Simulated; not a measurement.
# MoS2 (R-3m): one cell under locks on the spin (series 2), part 4 of 4

What does it cost to force the spins of MoS2 (R-3m) into other sizes and orders? Cell and atoms stay fixed.

DFT PBEsol without U, plane waves, PAW.

**7. Ferromagnetic start, free, default search**

The COD entry's cell or inner coordinates are ideal or old and differ from later refinements, so a difference from it is no clean test against experiment.

input.yaml

```yaml
crystal:
  lattice:
    - [1.58550029, -0.91538902, 12.2299965]
    - [-1.58550029, -0.91538902, 12.2299965]
    - [0.0, -3.66155608, 12.2299965]
  atoms:
    - { symbol: Mo, position: [0.0, 0.0, 0.0], spin: 2.0 }
    - { symbol: S, position: [0.75, 0.75, 0.625] }
    - { symbol: S, position: [0.25, 0.25, 0.875] }
    - { symbol: Mo, position: [0.0, 0.0, 0.5], spin: 2.0 }
    - { symbol: S, position: [0.75, 0.75, 0.125] }
    - { symbol: S, position: [0.25, 0.25, 0.375] }
basis:
  ecutwfc: 420
  ecutrho_ratio: 4
kpoints:
  mp_grid: { grid: [7, 7, 7] }
hamiltonian:
  xc: pbesol
scf:
  occupations: { method: gaussian, width: 0.05 }
output:
  forces: true
  stress: true
  eigenvalues: true
  populations: true
  hubbard: { sites: [{ site: 0, l: d }, { site: 3, l: d }] }
magnetization:
  spin_polarized: true
```

Started as:

```bash
$ dft run input.yaml --threads 4 --pin off --max-ram 6144MiB --backend cpu --events-out ev --progress --plain --runs-dir out
```

Standard output (excerpt; [...] marks lines left out):

```text
Warning: RAYON_NUM_THREADS=4 ignored (pool sized by the plan → 4); use --threads N
[...]
Pseudopotentials: kind: paw
Pseudopotential: Mo, paw, valence charge 14, recommended cutoff 420 eV (normal), Mo.paw
Pseudopotential: S, paw, valence charge 6, recommended cutoff 420 eV (normal), S.paw
Functional definition: PBEsol
[...]
Crystal: 6 atoms, lattice volume = 106.500 Å³
Basis set: ecut = 420 eV, 2093 PW (Γ), FFT grids on a1−a3, a2−a3, a1+a2−a3, exchange–correlation on 48×48×180 points (8 copies of the dense FFT grid, shifted against one another)
[...]
WARN: the starting moments were not kept: the SCF closed with an absolute magnetisation of 3.6e-6 μB, where they sum to 4 μB in size (2 sites). That is at most 0.1 of that sum. Measured as dr2_m measures the in/out step, that magnetisation stands 1.1e-12 eV from none, at or under the [...]
  Mo0 d_4D: site group D3d (-3m)
  Mo0 d_4D up     Tr n = 2.6024  λ = 0.477 0.477 0.538 0.555 0.555  [2× x2-y2 0.34 Eg(1.00) | 3× z2 0.33 Eg(0.67)]
  Mo0 d_4D dn     Tr n = 2.6024  λ = 0.477 0.477 0.538 0.555 0.555  [2× x2-y2 0.34 Eg(1.00) | 3× z2 0.33 Eg(0.67)]
  Mo3 d_4D: site group D3d (-3m)
  Mo3 d_4D up     Tr n = 2.6024  λ = 0.477 0.477 0.538 0.555 0.555  [2× x2-y2 0.34 Eg(1.00) | 3× z2 0.33 Eg(0.67)]
  Mo3 d_4D dn     Tr n = 2.6024  λ = 0.477 0.477 0.538 0.555 0.555  [2× x2-y2 0.34 Eg(1.00) | 3× z2 0.33 Eg(0.67)]
  Tr n, λ and their labels are of the run-group-symmetrised matrices; stabiliser: 48 of 48 elements of G0×{1,Θ} (closed), max defect 9.5e-7 at τ = 4.2e-3
```

Run time: 7.8 s. Hardware: 4 threads of Arm Neoverse V1, shared host; peak memory 0.58 GiB.

Result: no gap, pressure 3.1 GPa, no moment over 0.05 μB in any sphere, largest force component 0.77 eV/Å, 24 symmetry operations imposed.

How the shells are filled (orbitals counted by the eigenvalues of the occupation matrices):

```tsv
shell	channel	electrons	over 0.8	0.2 to 0.8	under 0.2
Mo 4d (atom 1)	up	2.60	0	5	0
Mo 4d (atom 1)	down	2.60	0	5	0
```

**8. The states in order of energy**

The summary covers parts 1 to 4.

Energies count from the lowest free state and have the smearing extrapolated to zero; for held moments they are taken at the target, with the constraint's term.

| start | energy (meV/atom) | gap (eV) | pressure (GPa) | largest moment (μB) | SCF cycles | time |
| --- | --- | --- | --- | --- | --- | --- |
| antiferromagnetic site moments held at first, then free | 0.0 | metal | 3.1 | 0.00 | 33 | 17 s |
| antiferromagnetic directions held [held] | 0.0 | metal | 3.1 | 0.00 | 12 | 8.2 s |
| ferromagnetic start, free, default search | 0.0 | metal | 3.1 | 0.00 | 12 | 7.8 s |
| canted directions free, 120° | 0.0 | metal | 3.1 | 0.00 | 16 | 43 s |
| total moment held at first, then free, 2.00 μB per cell | 0.0 | metal | 3.1 | 0.00 | 24 | 12 s |
| ferromagnetic start, free, symmetry kept, no search (earlier series) | 0.0 | metal | 3.1 | 0.00 | 15 | 10 s |
| total moment locked, 4.40 μB per cell [held] | 403.6 | metal | 10.3 | 1.01 | 10 | 7.3 s |

The 5 free runs end within about 1 meV/atom of each other. The run with the program's default settings reaches the lowest one found. Moments of non-collinear runs come from another integration than those of collinear runs, so the two kinds don't compare to better than a few tenths of a μB. The lock of «antiferromagnetic directions held» costs nothing: that run ends at the energy of the lowest free state, with its moments gone, so the lock held nothing. The lowest state found need not be the ground state, and the geometry wasn't relaxed for any of them.
